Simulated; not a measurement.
# LiLaO3 (Pm-3m): further runs

Runs on LiLaO3. Level: PBEsol+U. Tasks: band structure.

Everything below comes from runs of the program. Logs are shortened: lines on timing, memory, paths and dates and some standing lists are left out, and cuts for length are marked.

## Step 1: Starting point

The structure is cubic, space group Pm-3m (No. 221). The conventional cell has a = 3.823 Å, b = 3.823 Å, c = 3.823 Å, α = 90.00°, β = 90.00°, γ = 90.00°. La (site symmetry m-3m) is surrounded by 12 O at 2.70 Å. O (site symmetry 4/mmm) is surrounded by 2 Li at 1.91 Å. Li (site symmetry m-3m) has 6 O at 1.91 Å as nearest neighbours.

The cell comes from a database or a generator and needn't be the stable form of this composition.

## Step 2: Band structure, PBEsol+U

The input, input.yaml:

```yaml
crystal:
  lattice:
    - [3.822632, 0.0, 0.0]
    - [0.0, 3.822632, 0.0]
    - [0.0, 0.0, 3.822632]
  atoms:
    - { symbol: La, position: [0.0, 0.0, 0.0] }
    - { symbol: O, position: [0.0, 0.5, 0.5] }
    - { symbol: O, position: [0.5, 0.0, 0.5] }
    - { symbol: O, position: [0.5, 0.5, 0.0] }
    - { symbol: Li, position: [0.5, 0.5, 0.5] }
hamiltonian:
  xc: pbesol
  pseudopotentials: { kind: paw }
  hubbard: { sites: [{ species: La, l: f, u_eff: 4.0 }] }
kpoints:
  mp_grid: { grid: [7, 7, 7] }
  band_path:
    path:
      - [[0.0, 0.0, 0.0], [0.0, 0.5, 0.0], [0.5, 0.5, 0.0], [0.0, 0.0, 0.0], [0.5, 0.5, 0.5], [0.0, 0.5, 0.0]]
      - [[0.5, 0.5, 0.0], [0.5, 0.5, 0.5]]
    npoints: 14
scf:
  occupations: { method: fermi_dirac, width: 0.05 }
  n_extra_bands: 12
output:
  forces: true
  stress: true
  eigenvalues: true
  fatbands: true
```

Potentials or basis: built-in PAW.

Command:

```
$ dft run input.yaml --threads 2 --pin off --max-ram 5632MiB --backend cpu --events-out ev --progress --plain --runs-dir out
```

Output:

```text
Warning: RAYON_NUM_THREADS=2 ignored (pool sized by the plan → 2); use --threads N
La: projections on atomic orbitals take those of the free atom [Kr 4d10] 4f0 5s2 5p6 5d1 6s2, of charge +0.00 (hamiltonian.pseudopotentials.projection_atoms); the dataset's partial waves leave at most 1.9e-5 of an orbital's norm unspanned inside its sphere
O: projections on atomic orbitals take those of the free atom [He] 2s2 2p4, of charge +0.00 (hamiltonian.pseudopotentials.projection_atoms); the dataset's partial waves leave at most 1.9e-8 of an orbital's norm unspanned inside its sphere
Li: projections on atomic orbitals take those of the free atom 1s2 2s1, of charge +0.00 (hamiltonian.pseudopotentials.projection_atoms); the dataset's partial waves leave at most 8.9e-11 of an orbital's norm unspanned inside its sphere
scf.n_extra_bands = 12 over 16 filled bands (N_el = 32.0): the run solves 28 bands
Engine: dft, x86_64-unknown-linux-gnu
Pseudopotentials: kind: paw
Pseudopotential: La, paw, valence charge 11, recommended cutoff 420 eV (normal), La.paw
Pseudopotential: O, paw, valence charge 6, recommended cutoff 420 eV (normal), O.paw
Pseudopotential: Li, paw, valence charge 3, recommended cutoff 420 eV (normal), Li.paw
Functional definition: PBEsol
  exchange = pbesol_x
  correlation = pbesol_c
Crystal: 5 atoms, lattice volume = 55.858 Å³
Basis set: ecut = 420 eV, 1045 PW (Γ), exchange–correlation on 54×54×54 points (8 copies of the dense FFT grid, shifted against one another)
Bands: 28, of which v1, the nominal top of the filled ones, is band 16 counted from 1 (15 counted from 0)
Symmetry: 48 space group operations
Space group: Pm-3m (ITA 221), of the structure as read, at distance tolerance 3.8e-5 Å
k-points: 20 of 343
Non-local potential: La, projectors of the file, l = 0: 3, l = 1: 2, l = 2: 2, l = 3: 3
Non-local potential: O, projectors of the file, l = 0: 2, l = 1: 2, l = 2: 1
Non-local potential: Li, projectors of the file, l = 0: 3, l = 1: 2, l = 2: 1
PAW form: soft (Blöchl's): semilocal exchange-correlation on the pseudo side does not see the compensation charge
PAW frozen core: La, regenerated for the run's functional, and the local potential with it (the file was generated under x = pbe(κ = 0.804, μ = 0.2195149727645171), c = pbe(β = 0.06672455060314922))
PAW frozen core: O, regenerated for the run's functional, and the local potential with it (the file was generated under x = pbe(κ = 0.804, μ = 0.2195149727645171), c = pbe(β = 0.06672455060314922))
PAW one-centre angular grid: La, 590 points (default); XC on 64 Gauss nodes
PAW one-centre angular grid: O, 110 points (default); XC on 64 Gauss nodes
PAW one-centre angular grid: Li, 110 points (default); XC on 64 Gauss nodes
Initial density: superposition of atomic densities (chi_scale 0.1, normalization cell, long waves kept (reshape's long-wave potential 0.00 eV rms))
Initial wavefunctions: pseudopotential atomic-orbital guess
Functional: x = pbesol(κ = 0.804, μ = 0.12345679012345678), c = pbesol(β = 0.046)
SCF iter   1: F=—  HF=-8048.901311 eV  |F-HF|=—  |Δ(HF+E_count)|=         —  Δρ=6.37e-2  dr2=1.83e0  ethr=3.10e-3  ⟨swp⟩=5.0  Hψ=2088  notcnv=0  defer=2
preconditioner: auto → Kerker (q_TF=auto, 2.486 Å⁻¹)  [metal: Δε(μ)=0.060 eV  Ē_g=12.407 eV  σ=0.050 eV  W_gap=0.27  n_scr=18 (ndim 8)  ℏωp=26.3 eV  f_vac=0.000  D(μ)=6.38/eV (n_scr^D=80)]
SCF iter   2: F=—  HF=-8048.496028 eV  |F-HF|=—  |Δ(HF+E_count)|=   4.05e-1  Δρ=1.69e-2  dr2=1.42e-1  ethr=3.10e-3  ⟨swp⟩=2.1  Hψ=1067  notcnv=0  defer=47
SCF iter   3: F=—  HF=-8048.505667 eV  |F-HF|=—  |Δ(HF+E_count)|=   9.64e-3  Δρ=9.54e-3  dr2=5.00e-2  ethr=4.45e-4  ⟨swp⟩=2.0  Hψ=686  notcnv=0  defer=47
SCF iter   4: F=—  HF=-8048.504253 eV  |F-HF|=—  |Δ(HF+E_count)|=   1.41e-3  Δρ=1.61e-3  dr2=1.20e-3  ethr=1.56e-4  ⟨swp⟩=2.5  Hψ=1045  notcnv=0  defer=47
SCF iter   5: F=—  HF=-8048.504859 eV  |F-HF|=—  |Δ(HF+E_count)|=   6.06e-4  Δρ=3.59e-4  dr2=9.04e-5  ethr=3.75e-6  ⟨swp⟩=2.0  Hψ=981  notcnv=0  defer=47
SCF iter   6: F=—  HF=-8048.504859 eV  |F-HF|=—  |Δ(HF+E_count)|=   1.21e-7  Δρ=1.49e-4  dr2=1.28e-5  ethr=2.83e-7  ⟨swp⟩=1.1  Hψ=560  notcnv=0  defer=47
SCF iter   7: F=—  HF=-8048.504857 eV  |F-HF|=—  |Δ(HF+E_count)|=   2.05e-6  Δρ=3.43e-5  dr2=7.11e-7  ethr=4.01e-8  ⟨swp⟩=2.5  Hψ=757  notcnv=0  defer=47
SCF iter   8: F=-8048.504857 eV  HF=-8048.504857 eV  |F-HF|=6.67e-9  |Δ(HF+E_count)|=   1.57e-7  Δρ=6.48e-6  dr2=2.53e-8  ethr=3.13e-10  ⟨swp⟩=9.5  Hψ=2695  notcnv=0
SCF 1 converged in 8 iterations: F = -8048.504857 eV  dr2 = 2.53e-8
NSCF: frozen V_eff on 86 k-points
SCF converged after 8 iterations
Free energy (F): -8048.504857 eV
Harris-Foulkes:  -8048.504857 eV  (|F-HF|=6.67e-9)
Internal energy: -8048.448131 eV  (E = F + TS)
E sigma→0 (E₀):  -8048.476494 eV
Entropy (-TS):   -0.056726 eV (-11.345 meV/atom)
Fermi energy:    8.848718 eV
--- Per-component energies (eV) ---
  E_band       = -67.935238
  E_kinetic    = 730.425768
  E_local      = -1127.068580  (includes V_loc(G=0)·N_el)
  E_nonlocal   = 209.019507
  E_hartree    = 370.058413
  E_xc         = -366.611245
  E_vxc        = -440.229283  (∫ρ·V_xc dr)
  E_hubbard    = 0.321259  (on-site DFT+U / exact-exchange correction)
  E_vhub       = 0.316518  (the Hubbard potential's part of the band-sum identity)
  E_paw        = -5802.344251  (= ΣΔE_a)
  E_vpaw       = -180.521604  (= ΣTr[D̂ρ^β])
  E_aug_tail   = 0.007058  (compensation charges beyond the density's cutoff)
  E_ewald      = -2062.531433
  E_core_change = 0.275373  (= ΣΔE_core)
  E_smearing   = -0.056726  (= −TS)
  E_closure    = 0.000000  (closes the sum)
  Σ components = -8048.504857   (vs F -8048.504857, Δ=0.00e0)
--- Forces (eV/Å), atoms counted from 1 ---
  atom   1  La    -0.00000000    -0.00000000    -0.00000000
  atom   2  O      0.00000000     0.00000000     0.00000000
  atom   3  O      0.00000000    -0.00000000     0.00000000
  atom   4  O      0.00000000    -0.00000000     0.00000000
  atom   5  Li     0.00000000     0.00000000     0.00000000
  max |Σ_I F_I| component: 3.73e-29 eV/Å
--- Stress (GPa, compression-positive) ---
       -6.571960      -0.000000       0.000000
       -0.000000      -6.571960       0.000000
        0.000000       0.000000      -6.571960
  P = ⅓ Tr σ = -6.5720 GPa (-65.720 kbar)
--- Band table (eV; the first three rows and the last of 20) ---
  k-point 0: bands = ["-32.1035", "-21.7396", "-7.9766", "-6.5498", "-6.5498", "-5.1694", "-5.1694", "-5.1694", "5.8738", "5.8738", "5.8738", "7.7710", "7.7710", "7.7710", "9.1830", "9.1830", "9.1830", "12.4181", "12.4181", "14.9800", "15.1252", "15.1252", "15.1252", "15.2247", "15.2247", "15.2247", "15.2459", "15.2459"]
  k-point 1: bands = ["-32.1030", "-21.7258", "-8.0911", "-6.7940", "-6.5341", "-5.1439", "-5.1439", "-4.8396", "5.8238", "5.8238", "5.9760", "7.4680", "7.6584", "7.6584", "8.9164", "9.0735", "9.0735", "12.7924", "12.8921", "14.9506", "15.0527", "15.0527", "15.1239", "15.1613", "15.1613", "15.2164", "15.3285", "15.8113"]
  k-point 2: bands = ["-32.1019", "-21.6949", "-8.3829", "-7.0671", "-6.4982", "-5.0853", "-5.0853", "-4.3428", "5.6523", "5.6523", "6.2732", "6.9198", "7.5588", "7.5588", "8.3208", "8.7942", "8.7942", "13.7204", "13.8736", "14.9128", "15.0288", "15.0288", "15.1327", "15.1527", "15.1527", "15.1849", "15.4912", "16.7937"]
  k-point 19: bands = ["-32.0964", "-21.5514", "-7.4715", "-7.2484", "-7.2484", "-5.6118", "-5.6118", "-5.4066", "5.2241", "6.7015", "6.8794", "6.8794", "8.7272", "8.7272", "8.9314", "8.9926", "8.9926", "14.8148", "14.8148", "14.8433", "14.9165", "14.9165", "14.9406", "15.1558", "15.1897", "15.3251", "15.3251", "17.2184"]
Occupation matrices written to <dir>
```

fatbands.tsv:

```text
# ik	k_distance	band	e_minus_ef	la0_l0_5S	la0_l0_6S	la0_l1_5P	la0_l2_5D	la0_l3_4F	o1_l0_2S	o1_l1_2P	o2_l0_2S	o2_l1_2P	o3_l0_2S	o3_l1_2P	li4_l0_1S	li4_l0_2S
# projection_atom_La: [Kr 4d10] 4f0 5s2 5p6 5d1 6s2
# projection_atom_O: [He] 2s2 2p4
[... 18 lines left out ...]
0	0.000000	5	-14.018161	0.000000	0.000000	0.952944	0.000000	0.000992	0.000000	0.016787	0.000000	0.017678	0.000000	0.011524	0.000000	0.000000
[... 1402 lines left out ...]
50	3.619349	8	-3.726578	0.001209	0.047482	0.003198	0.082424	0.008829	0.001238	0.275972	0.001238	0.275972	0.001238	0.275972	0.013058	0.008283
50	3.619349	9	-2.173686	0.005008	0.035156	0.010611	0.009087	0.008282	0.005051	0.291718	0.005051	0.291718	0.005051	0.291718	0.008616	0.025881
50	3.619349	10	-2.159114	0.000000	0.000000	0.041218	0.147246	0.003123	0.000066	0.261965	0.000227	0.282666	0.00
```

Run time: 2.5 s. Hardware: 2 threads of Intel Xeon 6975P-C (Granite Rapids), shared host; peak memory 0.42 GiB.

What came out:

- Free energy: -8048.5049 eV
- Pressure: -6.6 GPa
- Band gap on the k mesh: none (metal or under the smearing width)

Levels at the corners of the path, in eV from the Fermi level:
```tsv
point	band 12	band 13	band 14	band 15	band 16	band 17	band 18	band 19
Γ	-1.08	-1.08	-1.08	0.33	0.33	0.33	3.57	3.57
X	-2.10	-1.22	-1.18	-1.18	-0.41	-0.41	5.83	6.04
M	-2.22	-1.94	-1.02	-1.02	0.06	0.15	5.87	5.87
Γ	-1.08	-1.08	-1.08	0.33	0.33	0.33	3.57	3.57
R	-1.93	0.15	0.15	0.15	0.18	0.18	5.95	5.95
X	-2.10	-1.22	-1.18	-1.18	-0.41	-0.41	5.83	6.04
M	-2.22	-1.94	-1.02	-1.02	0.06	0.15	5.87	5.87
R	-1.93	0.15	0.15	0.15	0.18	0.18	5.95	5.95
```

Eigenvalues of the final occupation matrices:
| site | spin | trace | eigenvalues |
| --- | --- | --- | --- |
| site 1 | 1 | 0.08 | 0.01 0.01 0.01 0.01 0.02 0.02 0.02 |

Caveat: the magnetic or orbital state may not be the lowest; the pressure holds a Pulay correction of +0.7 GPa for the finite cutoff; spin-orbit coupling is left out, which moves the levels of the heavy elements; U without spin polarisation on a metal has little footing; the PAW data sets come from PBE, with cores solved anew for the run's functional, which leaves a small shift of forces and pressure.

(Continued in part 2 of 2.)
